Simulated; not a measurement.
**TiN (quartet): B2PLYP, RPA-PBE over vertical spin and charge gaps, def2-TZVPP**

How well do these functionals follow the top wave-function level for TiN (quartet) over vertical spin and charge gaps?

Program: an electronic-structure code, Gaussian basis. Level of theory: def2-TZVPP, all electrons in the functionals, frozen cores in the correlation of double hybrids and RPA. These are calculated values, not measurements.

Plan: B2PLYP, RPA-PBE, at charge 0, quartet; charge 0, doublet; charge 0, sextet; charge 1, triplet; charge 1, quintet.

14 further runs of the same task are left out: 11 for a known fault of the program, 3 set aside as unsound or not needed.

## Step 1: The geometry

The geometry is a PBE0/def2-TZVP stationary point (not a proven minimum).

2 atoms, charge 0, spin multiplicity 4.

Atoms are counted from 1 here; the program's logs count them from 0.

Bond lengths: Ti1–N2 1.646 Å.

No dispersion term is added.

The geometry shown and the zero of energy belong to the point charge 0, quartet. The yardstick, UCCSD(T), and other wave-function levels (R restricted, U unrestricted, valence and pair active spaces) come from earlier runs.

## Step 2: B2PLYP, charge 0, quartet

File in.yaml:

```yaml
crystal:
  periodic: [false, false, false]
  atoms:
    - {symbol: Ti, position_ang: [0.000000, 0.000000, 0.000000]}
    - {symbol: N, position_ang: [0.000000, 0.000000, 1.646400]}
basis:
  gaussian: {orbitals: def2-TZVPP}
magnetization: {spin_polarized: true, initial_magnetization: 3}
hamiltonian: {xc: {name: B2PLYP}}
correlation: {electrons: outside_noble_gas}
```

Started as:

```bash
$ dft run in.yaml --threads 2 --pin off --events-out ev --progress --plain --max-ram 24576MiB --backend cuda --devices 0, --max-vram 18GiB
```

The log of the run:

```text
Functional definition: B2PLYP
  name "B2PLYP"
  cite "Grimme, J. Chem. Phys. 124, 034108 (2006) doi:10.1063/1.2148954"
  cite "Becke, Phys. Rev. A 38, 3098 (1988) doi:10.1103/PhysRevA.38.3098"
  cite "Lee, Yang & Parr, Phys. Rev. B 37, 785 (1988) doi:10.1103/PhysRevB.37.785"
  parameter a = 0.53
  parameter c = 0.27
  exchange = (1 - a)*b88_x + a*exact_x
  correlation = (1 - c)*lyp_c + c*(mp2_os + mp2_ss)
638 factors; integrals over basis functions are off by at most 1.3e-3 eV
mean field evaluation 1: about -24585.3899 eV, gradient 3.4e1 eV
mean field evaluation 2: about -24585.4617 eV, gradient 3.4e1 eV
mean field evaluation 4: about -24590.2063 eV, gradient 1.2e1 eV
mean field evaluation 8: about -24590.7715 eV, gradient 7.5e-1 eV
mean field evaluation 16: about -24590.8013 eV, gradient 1.8e-2 eV
mean field evaluation 32: about -24590.7751 eV, gradient 1.9e0 eV
mean field evaluation 64: about -24589.8820 eV, gradient 6.1e0 eV
mean field -24590.80134186 eV, -903.6952810694 hartree, gradient 6.9e-6 eV, S^2 3.758959; 6 other end points of the search recorded, 0 dependent functions left out
10 core orbitals not correlated: weight in the atoms' cores, before any rotation towards them, 0.989 or more for the frozen orbitals, at most 0.007 for the correlated occupied ones
reference -24590.80146145 eV, -903.6952854644 hartree; 6, 3 occupied and 79, 82 virtual orbitals, 638 factors
second order -10.44036653 eV of doubles, -0.00000000 eV of singles
Total energy: -24593.62036041 eV, -903.7988780906 hartree
```

It took 4.8 s on 1 × H100 (card shared with other runs) with 2 threads of AMD EPYC 7R13, shared host; peak host memory 0.77 GiB.

From the report: ⟨S²⟩ of the determinant 3.759 (pure quartet: 3.75).

## Step 3: B2PLYP, charge 0, doublet

Edit in.yaml of step 2 so:

```diff
@@ -7,3 +7,3 @@
   gaussian: {orbitals: def2-TZVPP}
-magnetization: {spin_polarized: true, initial_magnetization: 3}
+magnetization: {spin_polarized: true, initial_magnetization: 1}
 hamiltonian: {xc: {name: B2PLYP}}
```

Same command.

The log of the run:

```text
Functional definition: B2PLYP
  name "B2PLYP"
  cite "Grimme, J. Chem. Phys. 124, 034108 (2006) doi:10.1063/1.2148954"
  cite "Becke, Phys. Rev. A 38, 3098 (1988) doi:10.1103/PhysRevA.38.3098"
  cite "Lee, Yang & Parr, Phys. Rev. B 37, 785 (1988) doi:10.1103/PhysRevB.37.785"
  parameter a = 0.53
  parameter c = 0.27
  exchange = (1 - a)*b88_x + a*exact_x
  correlation = (1 - c)*lyp_c + c*(mp2_os + mp2_ss)
638 factors; integrals over basis functions are off by at most 1.3e-3 eV
mean field evaluation 1: about -24571.6315 eV, gradient 6.7e1 eV
mean field evaluation 2: about -24571.6974 eV, gradient 6.6e1 eV
mean field evaluation 4: about -24577.4326 eV, gradient 5.6e1 eV
mean field evaluation 8: about -24591.1576 eV, gradient 4.0e-1 eV
mean field evaluation 16: about -24591.1831 eV, gradient 2.2e-1 eV
mean field evaluation 32: about -24591.0982 eV, gradient 9.0e-1 eV
mean field evaluation 64: about -24591.0292 eV, gradient 1.3e0 eV
mean field evaluation 96: about -24555.7024 eV, gradient 5.5e1 eV
mean field -24591.24450246 eV, -903.7115669212 hartree, gradient 3.3e-6 eV, S^2 1.063975; 6 other end points of the search recorded, 0 dependent functions left out
10 core orbitals not correlated: weight in the atoms' cores, before any rotation towards them, 0.988 or more for the frozen orbitals, at most 0.009 for the correlated occupied ones
reference -24591.24461918 eV, -903.7115712107 hartree; 5, 4 occupied and 80, 81 virtual orbitals, 638 factors
second order -14.35696166 eV of doubles, -0.00000000 eV of singles
Total energy: -24595.12099883 eV, -903.8540255353 hartree
```

It took 6 s on 1 × H100 (card shared with other runs) with 2 threads of AMD EPYC 7R13, shared host; peak host memory 0.78 GiB.

From the report: ⟨S²⟩ of the determinant 1.064 (pure doublet: 0.75).

From charge 0, quartet: -34.6 kcal/mol.

## Step 4: B2PLYP, charge 0, sextet

Edit in.yaml of step 3 so:

```diff
@@ -7,3 +7,3 @@
   gaussian: {orbitals: def2-TZVPP}
-magnetization: {spin_polarized: true, initial_magnetization: 1}
+magnetization: {spin_polarized: true, initial_magnetization: 5}
 hamiltonian: {xc: {name: B2PLYP}}
```

Same command.

The log of the run:

```text
Functional definition: B2PLYP
  name "B2PLYP"
  cite "Grimme, J. Chem. Phys. 124, 034108 (2006) doi:10.1063/1.2148954"
  cite "Becke, Phys. Rev. A 38, 3098 (1988) doi:10.1103/PhysRevA.38.3098"
  cite "Lee, Yang & Parr, Phys. Rev. B 37, 785 (1988) doi:10.1103/PhysRevB.37.785"
  parameter a = 0.53
  parameter c = 0.27
  exchange = (1 - a)*b88_x + a*exact_x
  correlation = (1 - c)*lyp_c + c*(mp2_os + mp2_ss)
638 factors; integrals over basis functions are off by at most 1.3e-3 eV
mean field evaluation 1: about -24586.2579 eV, gradient 2.3e1 eV
mean field evaluation 2: about -24586.3412 eV, gradient 2.3e1 eV
mean field evaluation 4: about -24588.3107 eV, gradient 3.6e0 eV
mean field evaluation 8: about -24588.4127 eV, gradient 5.8e-1 eV
mean field evaluation 16: about -24588.4253 eV, gradient 3.1e-2 eV
mean field evaluation 32: about -24588.4588 eV, gradient 5.9e-1 eV
mean field evaluation 64: about -24588.5141 eV, gradient 1.0e-1 eV
mean field evaluation 96: about -24588.5146 eV, gradient 6.6e-2 eV
mean field -24588.51495928 eV, -903.6112580594 hartree, gradient 8.2e-9 eV, S^2 8.757006; 9 other end points of the search recorded, 0 dependent functions left out
10 core orbitals not correlated: weight in the atoms' cores, before any rotation towards them, 0.982 or more for the frozen orbitals, at most 0.013 for the correlated occupied ones
reference -24588.51508047 eV, -903.6112625132 hartree; 7, 2 occupied and 78, 83 virtual orbitals, 638 factors
second order -6.44737835 eV of doubles, -0.00000000 eV of singles
Total energy: -24590.25587263 eV, -903.6752354449 hartree
```

It took 17 s on 1 × H100 (card shared with other runs) with 2 threads of AMD EPYC 7R13, shared host; peak host memory 0.77 GiB.

From the report: ⟨S²⟩ of the determinant 8.757 (pure sextet: 8.75).

From charge 0, quartet: +77.6 kcal/mol.

## Step 5: B2PLYP, charge 1, triplet

Edit in.yaml of step 4 so:

```diff
@@ -7,3 +7,4 @@
   gaussian: {orbitals: def2-TZVPP}
-magnetization: {spin_polarized: true, initial_magnetization: 5}
+total_charge: 1
+magnetization: {spin_polarized: true, initial_magnetization: 2}
 hamiltonian: {xc: {name: B2PLYP}}
```

Launched as before.

The log of the run:

```text
Functional definition: B2PLYP
  name "B2PLYP"
  cite "Grimme, J. Chem. Phys. 124, 034108 (2006) doi:10.1063/1.2148954"
  cite "Becke, Phys. Rev. A 38, 3098 (1988) doi:10.1103/PhysRevA.38.3098"
  cite "Lee, Yang & Parr, Phys. Rev. B 37, 785 (1988) doi:10.1103/PhysRevB.37.785"
  parameter a = 0.53
  parameter c = 0.27
  exchange = (1 - a)*b88_x + a*exact_x
  correlation = (1 - c)*lyp_c + c*(mp2_os + mp2_ss)
638 factors; integrals over basis functions are off by at most 1.3e-3 eV
mean field evaluation 1: about -24562.3555 eV, gradient 6.7e1 eV
mean field evaluation 2: about -24562.4466 eV, gradient 6.6e1 eV
mean field evaluation 4: about -24578.2231 eV, gradient 3.3e1 eV
mean field evaluation 8: about -24582.6187 eV, gradient 8.8e-1 eV
mean field evaluation 16: about -24583.0108 eV, gradient 3.0e0 eV
mean field evaluation 32: about -24584.1197 eV, gradient 8.5e-2 eV
mean field evaluation 64: about -24584.1066 eV, gradient 5.4e-1 eV
mean field evaluation 96: about -24520.6053 eV, gradient 8.0e1 eV
mean field -24584.12277845 eV, -903.4498483912 hartree, gradient 8.6e-6 eV, S^2 2.008974; 6 other end points of the search recorded, 0 dependent functions left out
10 core orbitals not correlated: weight in the atoms' cores, before any rotation towards them, 0.989 or more for the frozen orbitals, at most 0.007 for the correlated occupied ones
reference -24584.12289536 eV, -903.4498526874 hartree; 5, 3 occupied and 80, 82 virtual orbitals, 638 factors
second order -11.08230433 eV of doubles, -0.00000000 eV of singles
Total energy: -24587.11511753 eV, -903.5598148239 hartree
```

Run time: 26 s. Hardware: 1 × H100 (card shared with other runs) with 2 threads of AMD EPYC 7R13, shared host; peak host memory 0.77 GiB.

From the report: ⟨S²⟩ of the determinant 2.009 (pure triplet: 2.00).

From charge 0, quartet: +150.0 kcal/mol.

## Step 6: B2PLYP, charge 1, quintet

Edit in.yaml of step 5 so:

```diff
@@ -8,3 +8,3 @@
 total_charge: 1
-magnetization: {spin_polarized: true, initial_magnetization: 2}
+magnetization: {spin_polarized: true, initial_magnetization: 4}
 hamiltonian: {xc: {name: B2PLYP}}
```

Same command.

The log of the run:

```text
Functional definition: B2PLYP
  name "B2PLYP"
  cite "Grimme, J. Chem. Phys. 124, 034108 (2006) doi:10.1063/1.2148954"
  cite "Becke, Phys. Rev. A 38, 3098 (1988) doi:10.1103/PhysRevA.38.3098"
  cite "Lee, Yang & Parr, Phys. Rev. B 37, 785 (1988) doi:10.1103/PhysRevB.37.785"
  parameter a = 0.53
  parameter c = 0.27
  exchange = (1 - a)*b88_x + a*exact_x
  correlation = (1 - c)*lyp_c + c*(mp2_os + mp2_ss)
638 factors; integrals over basis functions are off by at most 1.3e-3 eV
mean field evaluation 1: about -24576.5654 eV, gradient 3.8e1 eV
mean field evaluation 2: about -24576.6617 eV, gradient 3.7e1 eV
mean field evaluation 4: about -24581.7313 eV, gradient 1.2e1 eV
mean field evaluation 8: about -24582.2461 eV, gradient 5.3e-1 eV
mean field evaluation 16: about -24582.2538 eV, gradient 3.5e-3 eV
mean field evaluation 32: about -24582.2711 eV, gradient 5.5e-1 eV
mean field evaluation 64: about -24582.3152 eV, gradient 1.7e0 eV
mean field evaluation 96: about -24582.2373 eV, gradient 5.1e-1 eV
mean field -24582.33187810 eV, -903.3840340172 hartree, gradient 4.2e-6 eV, S^2 6.007272; 8 other end points of the search recorded, 0 dependent functions left out
10 core orbitals not correlated: weight in the atoms' cores, before any rotation towards them, 0.986 or more for the frozen orbitals, at most 0.010 for the correlated occupied ones
reference -24582.33199925 eV, -903.3840384694 hartree; 6, 2 occupied and 79, 83 virtual orbitals, 638 factors
second order -6.51748485 eV of doubles, -0.00000000 eV of singles
Total energy: -24584.09172016 eV, -903.4487070200 hartree
```

Wall time 35 s (1 × H100 (card shared with other runs) with 2 threads of AMD EPYC 7R13, shared host); peak host memory 0.77 GiB.

From the report: ⟨S²⟩ of the determinant 6.007 (pure quintet: 6.00).

From charge 0, quartet: +219.7 kcal/mol.

## Step 7: RPA-PBE, charge 0, quartet

File in.yaml:

```yaml
crystal:
  periodic: [false, false, false]
  atoms:
    - {symbol: Ti, position_ang: [0.000000, 0.000000, 0.000000]}
    - {symbol: N, position_ang: [0.000000, 0.000000, 1.646400]}
basis:
  gaussian: {orbitals: def2-TZVPP}
magnetization: {spin_polarized: true, initial_magnetization: 3}
hamiltonian: {xc: {name: PBE}}
correlation: {method: rpa, electrons: outside_noble_gas}
```

Same command.

The log of the run:

```text
Functional definition: PBE
  name "PBE"
  cite "Perdew, Burke & Ernzerhof, Phys. Rev. Lett. 77, 3865 (1996) doi:10.1103/PhysRevLett.77.3865"
  parent pbe
  parameter kappa = 0.804
  parameter beta = 0.06672455060314922
  exchange = pbe_x(kappa = kappa, mu = beta*pi^2/3)
  correlation = pbe_c(beta = beta)
638 factors; integrals over basis functions are off by at most 1.3e-3 eV
mean field evaluation 1: about -24583.2171 eV, gradient 4.7e1 eV
mean field evaluation 2: about -24583.2153 eV, gradient 4.7e1 eV
mean field evaluation 4: about -24588.5612 eV, gradient 3.3e1 eV
mean field evaluation 8: about -24593.6646 eV, gradient 9.0e-1 eV
mean field evaluation 16: about -24593.6666 eV, gradient 5.1e-3 eV
mean field evaluation 32: about -24583.2171 eV, gradient 4.7e1 eV
mean field evaluation 64: about -24592.4886 eV, gradient 9.5e-2 eV
mean field evaluation 96: about -24592.5922 eV, gradient 9.7e-1 eV
mean field evaluation 128: about -24593.8393 eV, gradient 3.7e-1 eV
mean field evaluation 160: about -24592.0966 eV, gradient 5.5e-1 eV
mean field evaluation 192: about -24592.3673 eV, gradient 4.4e-1 eV
mean field -24593.92037251 eV, -903.8099033316 hartree, gradient 2.7e-6 eV, S^2 3.755620; 8 other end points of the search recorded, 0 dependent functions left out
10 core orbitals not correlated: weight in the atoms' cores, before any rotation towards them, 0.990 or more for the frozen orbitals, at most 0.007 for the correlated occupied ones
reference -24564.14522265 eV, -902.7156867568 hartree; 6, 3 occupied and 79, 82 virtual orbitals, 638 factors
Total energy: -24577.37744837 eV, -903.2019620827 hartree
```

Run time: 4.9 s. Hardware: 1 × H100 (card shared with other runs) with 2 threads of AMD EPYC 7R13, shared host; peak host memory 0.89 GiB.

From the report: ⟨S²⟩ of the determinant 3.756 (pure quartet: 3.75).

(Continued in part 2 of 2.)
